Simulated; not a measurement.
**Y: stress in a strained cell**

Y is deformed so: xy engineering shear strain of +1.5 %. What stress and forces result, by LAPW, PAW and all-electron datasets made for the crystal?

Method: DFT PBE, scalar-relativistic.

## (1) The system as given

The structure is cubic, space group Fm-3m (No. 225). The conventional cell has a = 4.970 Å, b = 4.970 Å, c = 4.970 Å, α = 90.00°, β = 90.00°, γ = 90.00°. Y (site symmetry m-3m) has 12 Y at 3.51 Å in its first shell of neighbours.

Structure file:

```
CELL_PARAMETERS angstrom
0.00000 2.48500 2.48500
2.48500 0.00000 2.48500
2.48500 2.48500 0.00000
ATOMIC_POSITIONS crystal
Y 0.00000 0.00000 0.00000
```

## (2) The deformed structure

Space group Fm-3m before, Immm after.

## (3) All-electron LAPW

The input, input.yaml:

```yaml
crystal:
  lattice:
    - [0.0186375, 2.485, 2.485]
    - [2.485, 0.0186375, 2.485]
    - [2.5036375, 2.5036375, 0.0]
  atoms:
    - { symbol: "Y", position: [0.0, 0.0, 0.0] }
kpoints:
  mp_grid: { grid: [13, 13, 13] }
scf:
  occupations: { method: fermi_dirac, width: 0.05 }
hamiltonian:
  xc: pbe
  pseudopotentials: { kind: all_electron, lapw: { basis_error: 0.001 } }
output:
  forces: true
  stress: true
  eigenvalues: true
```

On the command line:

```sh
dft run input.yaml --threads 1 --pin off --max-ram 2048MiB --backend cpu --events-out ev --progress --plain --runs-dir out
```

The log of the run (excerpt; [...] marks lines left out):

```text
LAPW: plane waves up to 6.031 Å⁻¹, error target 1.0e-3 eV per atom; small_component_spin mean_spin; Y in spheres of 1.744 Å, 21 of its electrons in bands, Dirac shells []
[...]
Pseudopotentials: kind: all_electron
Pseudopotential: Y, LAPW, valence charge 21, Koelling and Harmon's equation, gaussian nucleus
Functional definition: PBE
[...]
Crystal: 1 atoms, lattice volume = 30.689 Å³
Basis set: ecut = 138.5675246224196 eV, 113 PW (Γ), exchange–correlation at level 2
Bands: 15, of which v1, the nominal top of the filled ones, is band 11 counted from 1 (10 counted from 0)
Symmetry: 8 space group operations
Space group: Immm (ITA 71), of the structure as read, at distance tolerance 3.1e-5 Å
k-points: 343 of 2197
[...]
SCF iter   1: F=—  HF=-92119.300929 eV  |F-HF|=—  |Δ(HF+E_count)|=         —  Δρ=7.54e-3  dr2=1.93e-2  ethr=9.10e-5  ⟨swp⟩=3.2  Hψ=33481  notcnv=0
[...]
SCF iter   7: F=-92119.284080 eV  HF=-92119.284080 eV  |F-HF|=1.30e-9  |Δ(HF+E_count)|=   4.12e-7  Δρ=5.89e-6  dr2=7.57e-9  ethr=1.01e-8  ⟨swp⟩=2.0  Hψ=15041  notcnv=0
[...]
SCF converged after 7 iterations
Free energy (F): -92119.284080 eV
[...]
E sigma→0 (E₀):  -92119.278261 eV
Entropy (-TS):   -0.011637 eV (-11.637 meV/atom)
Fermi energy:    11.732596 eV
[...]
--- Forces (eV/Å), atoms counted from 1 ---
  atom   1  Y      0.00000000    -0.00000000     0.00000000
[...]
--- Stress (GPa, compression-positive) ---
        2.409648      -0.545347       0.000000
       -0.545347       2.409648      -0.000000
        0.000000      -0.000000       2.403838
  P = ⅓ Tr σ = 2.4077 GPa (24.077 kbar)
--- Band table (eV; the first three rows and the last of 343) ---
  k-point 0: bands = ["-133.7278", "-133.7274", "-133.7261", "-133.7251", "-133.7249", "-30.7665", "-10.4375", "-10.4310", "-10.4239", "6.9427", "13.4979", "13.5822", "13.6761", "15.7450", "15.7457"]
[...]
```

Run time: 23 s. Hardware: 1 thread of Arm Neoverse V1, shared host; peak memory 0.38 GiB.

Read from it: pressure 2.41 GPa; no gap.

## (4) PAW on the default files

input.yaml: that of step 3 with these lines changed.

```diff
@@ -13,3 +13,3 @@
   xc: pbe
-  pseudopotentials: { kind: all_electron, lapw: { basis_error: 0.001 } }
+  pseudopotentials: { kind: paw }
 output:
@@ -18 +18,2 @@
   eigenvalues: true
+  efg: { contact_densities: true }
```

On the command line:

```sh
dft run input.yaml --threads 1 --pin off --max-ram 2048MiB --backend cpu --events-out ev --progress --plain --runs-dir out
```

The log of the run (excerpt; [...] marks lines left out):

```text
Y: output.efg is read without spin–orbit coupling, which moves field gradients at and beside such atoms by some per cent and up to a factor of two; PAW files take it under magnetization.noncollinear and magnetization.spin_orbit
[...]
Pseudopotentials: kind: paw
Pseudopotential: Y, paw, valence charge 11, recommended cutoff 420 eV (normal)
[... 1 set-up line as earlier in the session ...]
[...]
Crystal: 1 atoms, lattice volume = 30.689 Å³
Basis set: ecut = 420 eV, 609 PW (Γ), exchange–correlation on 48×48×48 points (8 copies of the dense FFT grid, shifted against one another)
Bands: 10, of which v1, the nominal top of the filled ones, is band 6 counted from 1 (5 counted from 0)
[... 2 set-up lines as earlier in the session ...]
k-points: 343 of 2197
[...]
SCF converged after 6 iterations
Free energy (F): -3848.635476 eV
[...]
E sigma→0 (E₀):  -3848.629658 eV
Entropy (-TS):   -0.011637 eV (-11.637 meV/atom)
Fermi energy:    10.170513 eV
[...]
--- Forces (eV/Å), atoms counted from 1 ---
  atom   1  Y      0.00000000    -0.00000000     0.00000000
[...]
--- Stress (GPa, compression-positive) ---
        2.409355      -0.545255       0.000000
       -0.545255       2.409355      -0.000000
        0.000000      -0.000000       2.403547
  P = ⅓ Tr σ = 2.4074 GPa (24.074 kbar)
--- PAW observables at the nuclei: V_zz in 10²¹ V/m², potentials from the cell's mean, atoms counted from 1 ---
  atom   1  Y  V_zz =    +0.573974   η = 0.9342   by run symmetry: allowed
            electrostatic potential = -5715.504994 V   contact ρ = 443912.836332 e/Å³
--- Band table (eV; the first three rows and the last of 343) ---
  k-point 0: bands = ["-32.3278", "-11.9992", "-11.9927", "-11.9856", "5.3806", "11.9357", "12.0200", "12.1139", "14.1830", "14.1836"]
[...]
```

It took 6.6 s on 1 thread of Arm Neoverse V1, shared host; peak memory 0.41 GiB.

This run gives: pressure 2.41 GPa; no gap; Vzz Y 0.57 (η = 0.93) (10²¹ V/m²).

## (5) All-electron PAW on datasets made for the crystal

input.yaml: that of step 4 with these lines changed.

```diff
@@ -13,3 +13,3 @@
   xc: pbe
-  pseudopotentials: { kind: paw }
+  pseudopotentials: { kind: all_electron, datasets: crystal }
 output:
```

On the command line:

```sh
dft run input.yaml --threads 1 --pin off --max-ram 2048MiB --backend cpu --events-out ev --progress --plain --runs-dir out
```

The log of the run (excerpt; [...] marks lines left out):

```text
[...]
band count auto-derived: 11 (N_el = 11.0; filled up to band 6; 10 by the electrons, moments and atoms)
Y: output.efg is read without spin–orbit coupling, which moves field gradients at and beside such atoms by some per cent and up to a factor of two; PAW files take it under magnetization.noncollinear and magnetization.spin_orbit
[...]
[... 1 set-up line as earlier in the session ...]
Pseudopotential: Y, paw, valence charge 11, recommended cutoff 220 eV (normal), Koelling and Harmon's equation, gaussian nucleus
[... 1 set-up line as earlier in the session ...]
[...]
Crystal: 1 atoms, lattice volume = 30.689 Å³
Basis set: ecut = 220 eV, 247 PW (Γ), exchange–correlation on 36×36×36 points (8 copies of the dense FFT grid, shifted against one another)
Bands: 11, of which v1, the nominal top of the filled ones, is band 6 counted from 1 (5 counted from 0)
[... 1 set-up line as earlier in the session ...]
[...]
In the spheres:  the bands' charges fall short by 5.9e-7 e at most (sound up to 1e-3)
Fermi energy:    11.732526 eV
[...]
  The terms above E_closure are by the made datasets' own strengths, without shells solved beside the bands.
--- Forces (eV/Å), atoms counted from 1 ---
  atom   1  Y     -0.00000000     0.00000000     0.00000000
[...]
--- Stress (GPa, compression-positive) ---
        2.408252      -0.545321       0.000000
       -0.545321       2.408252      -0.000000
        0.000000      -0.000000       2.402429
  P = ⅓ Tr σ = 2.4063 GPa (24.063 kbar)
--- PAW observables at the nuclei: V_zz in 10²¹ V/m², potentials from the cell's mean, atoms counted from 1 ---
  atom   1  Y  V_zz =    +0.564016   η = 0.9344   by run symmetry: allowed
            electrostatic potential = -5715.468668 V   contact ρ = 443981.792067 e/Å³
--- Band table (eV; the first three rows and the last of 343) ---
  k-point 0: bands = ["-30.7665", "-10.4374", "-10.4309", "-10.4238", "6.9426", "13.4978", "13.5821", "13.6760", "15.7450"]
[...]
```

Run time: 16 s. Hardware: 1 thread of Arm Neoverse V1, shared host; peak memory 0.45 GiB.

Result: pressure 2.41 GPa; no gap; Vzz Y 0.56 (η = 0.93) (10²¹ V/m²).

## (6) Stress and forces compared

Stress (GPa, compression positive):

```tsv
method	xx	yy	zz	yz	xz	xy
LAPW	2.41	2.41	2.40	0.00	0.00	-0.55
PAW	2.41	2.41	2.40	0.00	0.00	-0.55
crystal datasets	2.41	2.41	2.40	0.00	0.00	-0.55
```

```
          method  pressure (GPa)  Vzz Y (10²¹ V/m²)  SCF cycles, by the record's count   time
            LAPW            2.41                  –                                  7   23 s
             PAW            2.41               0.57                                  6  6.6 s
crystal datasets            2.41               0.56                                  7   16 s
```

## (7) Outcome

| quantity | value |
| --- | --- |
| pressure | LAPW 2.41, PAW 2.41, crystal datasets 2.41 GPa |
| largest shear or deviatoric stress (LAPW) | 0.55 GPa |

In words: The largest part of the stress beyond the pressure is 0.55 GPa in size, in the xy component. No run of the undeformed cell stands beside it, so pressure and stress hold what the given cell had before the change, as far as its symmetry allows. PAW: stress within 0.01 GPa of LAPW. Crystal datasets: stress within 0.01 GPa of LAPW.
